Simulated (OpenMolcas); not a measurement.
**Re²⁺ among point charges: CASSCF levels and susceptibility**

How does a field of 6 point charges split the states of Re²⁺, and what χT follows?

Program: OpenMolcas 26.06. Level of theory: state-averaged CASSCF, spin-orbit coupling by RASSI with atomic mean-field integrals. These are calculated values, not measurements, unless marked.

1 further run of the same task is left out (it didn't finish).

### 1 Starting point

```
Species                           : Re²⁺ (rhenium, Z = 75, 73 electrons)
Basis                             : ANO-RCC-VTZP [8s7p5d3f2g1h], 104 functions
Scalar Hamiltonian                : DKH2, point nucleus
Inactive shells                   : 1s 2s 2p 3s 3p 3d 4s 4p 4d 4f 5s 5p
Active space                      : 5 electrons in 5 orbitals (5d)
Some configurations of this space : 5d5
Orbitals                          : optimised for each spin and parity, averaged over all roots
```

The outer shells:

5d5
```
5d [↑ ][↑ ][↑ ][↑ ][↑ ]
```

The ion sits among 6 point charges of -1.7 e arranged as a trigonal antiprism (D3d), 1.8 Å from the ion, with a polar angle of 53.6° against the regular 54.74°. The active orbitals were held to one l.

Each step is its own input file, run in one work folder so that later steps find the files of earlier ones. Labels, J, g values, rates, χT and fits are worked out afterwards by a script from the matrices that RASSI stores. The input lists half of the charges; inversion (Group=XYZ) makes the rest.

### 2 Basis and integrals

Input file a.inp:

```
&GATEWAY
Coord
1

Re 0.0 0.0 0.0
Basis=ANO-RCC-VTZP
Group=XYZ
NoMove
AngMom=0.0 0.0 0.0
AMFI
XField
3 Angstrom 0
0.000000 1.449571 1.067120 -1.700000
1.255365 -0.724785 1.067120 -1.700000
1.255365 0.724785 -1.067120 -1.700000
&SEWARD
```

Launch:

```sh
$ OMP_NUM_THREADS=1 MOLCAS_MEM=1689 MOLCAS_PROJECT=a pymolcas a.inp > a.log
```

Log:

```text
Basis set label: RE.ANO-RCC...8S7P5D3F2G1H.

      Electronic valence basis set:
      ------------------
      Associated Effective Charge  75.000000 au
      Associated Actual Charge     75.000000 au
      Nuclear Model: Point charge

      Shell  nPrim  nBasis  Cartesian Spherical Contaminant
         s      24       8        X
         p      21       7        X
         d      15       5                 X
         f      11       3                 X
         g       4       2                 X
         h       2       1                 X
                  Relativistic Douglas-Kroll-Hess integrals:
                    - DKH order of Hamiltonian: 2
                    - DKH order of Properties : 0
                  Atomic mean-field integrals
```

### 3 Reference wave functions, sextets of even parity, 1 root

Input file a.inp:

```
&RASSCF
FileOrb=start.orb
Symmetry=1
Spin=6
nActEl=5 0 0
Inactive=15 19
Ras2=5 0
CIRoot=1 1 1
SDav=1
CIMx=300
Iter=120 100
PrWF=0.3
OrbListing=Nothing
MaxOrb=0
SupSym
1
25 4 5 6 7 8 10 11 12 13 14 16 17 18 19 20 24 25 26 27 28 29 30 31 32
33
0
>>> COPY $Project.JobIph JOB001
```

Launch:

```sh
$ OMP_NUM_THREADS=1 MOLCAS_MEM=1689 MOLCAS_PROJECT=a pymolcas a.inp > a.log
```

start.orb holds the contracted functions of the basis, ordered by shell, or the orbitals of the step before.

Log:

```text
Wave function specifications:
      -----------------------------

      Number of closed shell electrons          68
      Number of electrons in active shells       5
      Max number of holes in RAS1 space          0
      Max nr of electrons in RAS3 space          0
      Number of inactive orbitals               34
      Number of active orbitals                  5
      Number of secondary orbitals              65
      Spin quantum number                      2.5
      State symmetry                             1
Orbital specifications:
      -----------------------

      Symmetry species                           1   2
                                                ag  au
      Frozen orbitals                            0   0
      Inactive orbitals                         15  19
      Active orbitals                            5   0
      RAS1 orbitals                              0   0
      RAS2 orbitals                              5   0
      RAS3 orbitals                              0   0
      Secondary orbitals                        31  34
      Deleted orbitals                           0   0
      Number of basis functions                 51  53
      Number of CSFs                             1
      Number of root(s) required                 1
      Iter CI   SX   CI       RASSCF       Energy    max ROT     max BLB   max BLB  Level Ln srch  Step   QN
          iter iter root      energy       change     param      element    value   shift minimum  type update
 Nr of preliminary CI iterations:   1
      Total energies have been shifted. Add               -16000.00 au
        1   1   17    1  -681.88406746    0.00E+00   1.27E-01*  20  25 1 -6.50E-02*  0.00   0.00    SX    NO
        2   1   16    1  -681.95269986   -6.86E-02*  3.24E-02   16  35 2 -3.02E-02*  0.00   0.00    SX    NO
        3   1   14    1  -681.95706942   -4.37E-03* -5.74E-03   13  32 2  2.60E-02*  0.00   0.00    SX    NO
        4   1   14    1  -681.95728379   -2.14E-04*  8.07E-03   15  34 2 -2.63E-02*  0.00   0.00    SX    NO
        5   1   15    1  -681.95721786    6.59E-05*  5.99E-03   16  35 2  2.76E-02*  0.00   0.48    SX   YES
        6   1   13    1  -681.95763321   -4.15E-04*  2.35E-03   16  35 2 -1.15E-02*  0.00   0.70    QN   YES
        7   1   10    1  -681.95772841   -9.52E-05*  1.73E-04   16  42 2  3.08E-04*  0.00   1.00    QN   YES
        8   1    9    1  -681.95772852   -1.07E-07*  6.89E-05   13  39 2 -1.35E-04*  0.00   0.70    QN   YES
        9   1    7    1  -681.95772855   -2.99E-08* -1.23E-05   17  30 2  7.78E-06   0.00   1.04    QN   YES
       10   1    5    1  -681.95772855   -4.11E-10  -5.80E-06   18  26 1  2.41E-06   0.00   1.42    QN   YES
      Convergence after 10 iterations
       11   1    5    1  -681.95772855   -7.28E-11  -5.80E-06   18  26 1  7.84E-07   0.00   1.42    QN   YES
      Natural orbitals and occupation numbers for root  1
      sym 1:   1.000000   1.000000   1.000000   1.000000   1.000000
::    RASSCF root number  1 Total energy: -16681.95772855
```

### 4 Reference wave functions, quartets of even parity, 24 roots

Input file a.inp:

```
&RASSCF
FileOrb=start.orb
Symmetry=1
Spin=4
nActEl=5 0 0
Inactive=15 19
Ras2=5 0
CIRoot=24 24 1
SDav=24
CIMx=300
Iter=120 100
PrWF=0.3
OrbListing=Nothing
MaxOrb=0
SupSym
1
25 4 5 6 7 8 10 11 12 13 14 16 17 18 19 20 24 25 26 27 28 29 30 31 32
33
0
>>> COPY $Project.JobIph JOB002
```

Log:

```text
Wave function specifications:
      -----------------------------

      Number of closed shell electrons          68
      Number of electrons in active shells       5
      Max number of holes in RAS1 space          0
      Max nr of electrons in RAS3 space          0
      Number of inactive orbitals               34
      Number of active orbitals                  5
      Number of secondary orbitals              65
      Spin quantum number                      1.5
      State symmetry                             1
Orbital specifications:
      -----------------------

      Symmetry species                           1   2
                                                ag  au
      Frozen orbitals                            0   0
      Inactive orbitals                         15  19
      Active orbitals                            5   0
      RAS1 orbitals                              0   0
      RAS2 orbitals                              5   0
      RAS3 orbitals                              0   0
      Secondary orbitals                        31  34
      Deleted orbitals                           0   0
      Number of basis functions                 51  53
      Number of CSFs                            24
      Number of root(s) required                24
      Iter CI   SX   CI       RASSCF       Energy    max ROT     max BLB   max BLB  Level Ln srch  Step   QN
          iter iter root      energy       change     param      element    value   shift minimum  type update
 Nr of preliminary CI iterations:   1
      Total energies have been shifted. Add               -16000.00 au
        1   1   12    0  -681.84171392    0.00E+00   2.38E-02   19  27 1 -1.15E-02*  0.00   0.00    SX    NO
        2   1   14    0  -681.84244508   -7.31E-04*  1.57E-02   19  25 2 -1.30E-02*  0.00   0.00    SX    NO
        3   1   15    0  -681.84251194   -6.69E-05*  1.29E-02   11  35 2 -1.36E-02*  0.00   0.00    SX    NO
        4   1   15    0  -681.84247140    4.05E-05*  1.20E-02   11  35 2  1.78E-02*  0.00   0.00    SX    NO
        5   1   15    0  -681.84239748    7.39E-05*  8.20E-03   11  35 2 -2.14E-02*  0.00   0.47    SX   YES
        6   1   14    0  -681.84271517   -3.18E-04*  2.16E-03   11  35 2  9.95E-03*  0.00   0.69    QN   YES
        7   1    9    0  -681.84279243   -7.73E-05*  2.33E-04   11  42 2  1.70E-04*  0.00   1.01    QN   YES
        8   1    9    0  -681.84279250   -7.18E-08*  7.29E-05   11  42 2 -1.32E-04*  0.00   0.66    QN   YES
        9   1    4    0  -681.84279253   -2.72E-08*  7.01E-07   17  24 2  1.29E-06   0.00   1.00    QN   YES
       10   1    2    0  -681.84279253    1.82E-11  -1.21E-07   18  23 2  2.31E-07   0.00   0.04    QN   YES
      Convergence after 10 iterations
       11   1    2    0  -681.84279253   -2.91E-11  -1.21E-07   17  33 1  1.32E-07   0.00   0.04    QN   YES
      Natural orbitals and occupation numbers for root  1
      sym 1:   1.497371   1.000000   0.502629   0.502606   1.497394
      Natural orbitals and occupation numbers for root  2
      sym 1:   1.334644   0.664948   1.001308   0.340529   1.658570
      Natural orbitals and occupation numbers for root  3
      sym 1:   1.332728   1.658574   0.338388   0.667272   1.003038
::    RASSCF root number  1 Total energy: -16681.98202868
::    RASSCF root number  2 Total energy: -16681.97947045
::    RASSCF root number  3 Total energy: -16681.97947045
::    RASSCF root number  4 Total energy: -16681.96130091
::    RASSCF root number  5 Total energy: -16681.95501868
::    RASSCF root number  6 Total energy: -16681.95501857
::    RASSCF root number  7 Total energy: -16681.87669291
::    RASSCF root number  8 Total energy: -16681.87669290
::    RASSCF root number  9 Total energy: -16681.87306250
::    RASSCF root number 10 Total energy: -16681.87270152
::    RASSCF root number 11 Total energy: -16681.87270151
::    RASSCF root number 12 Total energy: -16681.87036488
::    RASSCF root number 13 Total energy: -16681.84412807
::    RASSCF root number 14 Total energy: -16681.84412806
::    RASSCF root number 15 Total energy: -16681.84019786
::    RASSCF root number 16 Total energy: -16681.83342280
::    RASSCF root number 17 Total energy: -16681.83342280
::    RASSCF root number 18 Total energy: -16681.78698418
::    RASSCF root number 19 Total energy: -16681.71389765
::    RASSCF root number 20 Total energy: -16681.71389761
::    RASSCF root number 21 Total energy: -16681.70561155
::    RASSCF root number 22 Total energy: -16681.68673818
::    RASSCF root number 23 Total energy: -16681.68673811
::    RASSCF root number 24 Total energy: -16681.68332987
```

### 5 Reference wave functions, doublets of even parity, 75 roots

Input file a.inp:

```
&RASSCF
FileOrb=start.orb
Symmetry=1
Spin=2
nActEl=5 0 0
Inactive=15 19
Ras2=5 0
CIRoot=75 75 1
SDav=75
CIMx=300
Iter=120 100
PrWF=0.3
OrbListing=Nothing
MaxOrb=0
SupSym
1
25 4 5 6 7 8 10 11 12 13 14 16 17 18 19 20 24 25 26 27 28 29 30 31 32
33
0
>>> COPY $Project.JobIph JOB003
```

Log:

```text
Wave function specifications:
      -----------------------------

      Number of closed shell electrons          68
      Number of electrons in active shells       5
      Max number of holes in RAS1 space          0
      Max nr of electrons in RAS3 space          0
      Number of inactive orbitals               34
      Number of active orbitals                  5
      Number of secondary orbitals              65
      Spin quantum number                      0.5
      State symmetry                             1
Orbital specifications:
      -----------------------

      Symmetry species                           1   2
                                                ag  au
      Frozen orbitals                            0   0
      Inactive orbitals                         15  19
      Active orbitals                            5   0
      RAS1 orbitals                              0   0
      RAS2 orbitals                              5   0
      RAS3 orbitals                              0   0
      Secondary orbitals                        31  34
      Deleted orbitals                           0   0
      Number of basis functions                 51  53
      Number of CSFs                            75
      Number of root(s) required                75
      Iter CI   SX   CI       RASSCF       Energy    max ROT     max BLB   max BLB  Level Ln srch  Step   QN
          iter iter root      energy       change     param      element    value   shift minimum  type update
 Nr of preliminary CI iterations:   1
      Total energies have been shifted. Add               -16000.00 au
        1   1   12    0  -681.77447506    0.00E+00  -1.21E-02   19  27 1 -7.12E-03*  0.00   0.00    SX    NO
        2   1   14    0  -681.77472553   -2.50E-04*  9.18E-03   19  25 2 -7.70E-03*  0.00   0.00    SX    NO
        3   1   14    0  -681.77474135   -1.58E-05*  7.66E-03   11  35 2 -8.39E-03*  0.00   0.00    SX    NO
        4   1   14    0  -681.77471785    2.35E-05*  7.50E-03   11  35 2  1.13E-02*  0.00   0.00    SX    NO
        5   1   14    0  -681.77467748    4.04E-05*  5.32E-03   11  35 2 -1.39E-02*  0.00   0.47    SX   YES
        6   1   13    0  -681.77482021   -1.43E-04*  1.48E-03   11  35 2  6.95E-03*  0.00   0.68    QN   YES
        7   1   10    0  -681.77486063   -4.04E-05*  1.51E-04   11  42 2  1.52E-04*  0.00   1.01    QN   YES
        8   1    9    0  -681.77486067   -3.63E-08*  4.98E-05   11  42 2 -1.11E-04*  0.00   0.64    QN   YES
        9   1    4    0  -681.77486069   -1.75E-08*  6.37E-07   18  20 2 -5.65E-07   0.00   1.00    QN   YES
       10   1    2    0  -681.77486069    3.64E-12   1.15E-07   17  34 2 -1.32E-07   0.00   0.08    QN   YES
      Convergence after 10 iterations
       11   1    2    0  -681.77486069   -3.64E-12   1.15E-07   19  29 1  1.21E-07   0.00   0.08    QN   YES
      Natural orbitals and occupation numbers for root  1
      sym 1:   1.987579   1.987579   1.000394   0.012224   0.012224
      Natural orbitals and occupation numbers for root  2
      sym 1:   1.983449   1.005279   1.983040   0.017941   0.010292
      Natural orbitals and occupation numbers for root  3
      sym 1:   1.981624   1.984847   1.005326   0.013706   0.014498
::    RASSCF root number  1 Total energy: -16682.02478611
::    RASSCF root number  2 Total energy: -16682.02035321
::    RASSCF root number  3 Total energy: -16682.02035320
::    RASSCF root number  4 Total energy: -16681.94385101
::    RASSCF root number  5 Total energy: -16681.93982900
::    RASSCF root number  6 Total energy: -16681.93834167
::    RASSCF root number  7 Total energy: -16681.93834164
::    RASSCF root number  8 Total energy: -16681.93592254
::    RASSCF root number  9 Total energy: -16681.93592253
::    RASSCF root number 10 Total energy: -16681.93302461
::    RASSCF root number 11 Total energy: -16681.92751212
::    RASSCF root number 12 Total energy: -16681.92751211
::    RASSCF root number 13 Total energy: -16681.90829165
::    RASSCF root number 14 Total energy: -16681.90829160
::    RASSCF root number 15 Total energy: -16681.90317659
::    RASSCF root number 16 Total energy: -16681.89902988
::    RASSCF root number 17 Total energy: -16681.89156616
::    RASSCF root number 18 Total energy: -16681.89156605
::    RASSCF root number 19 Total energy: -16681.88916316
::    RASSCF root number 20 Total energy: -16681.87195536
::    RASSCF root number 21 Total energy: -16681.87195526
::    RASSCF root number 22 Total energy: -16681.83251598
::    RASSCF root number 23 Total energy: -16681.82905653
::    RASSCF root number 24 Total energy: -16681.82905653
::    RASSCF root number 25 Total energy: -16681.82750409
::    RASSCF root number 26 Total energy: -16681.82424796
::    RASSCF root number 27 Total energy: -16681.82424793
::    RASSCF root number 28 Total energy: -16681.81247867
::    RASSCF root number 29 Total energy: -16681.81247862
::    RASSCF root number 30 Total energy: -16681.80942492
```

(Continued in part 2 of 2.)

Time and hardware: the OpenMolcas run behind this took 30 s of wall time on one thread of Arm Neoverse V1. The host was shared with other jobs, which can slow a run.
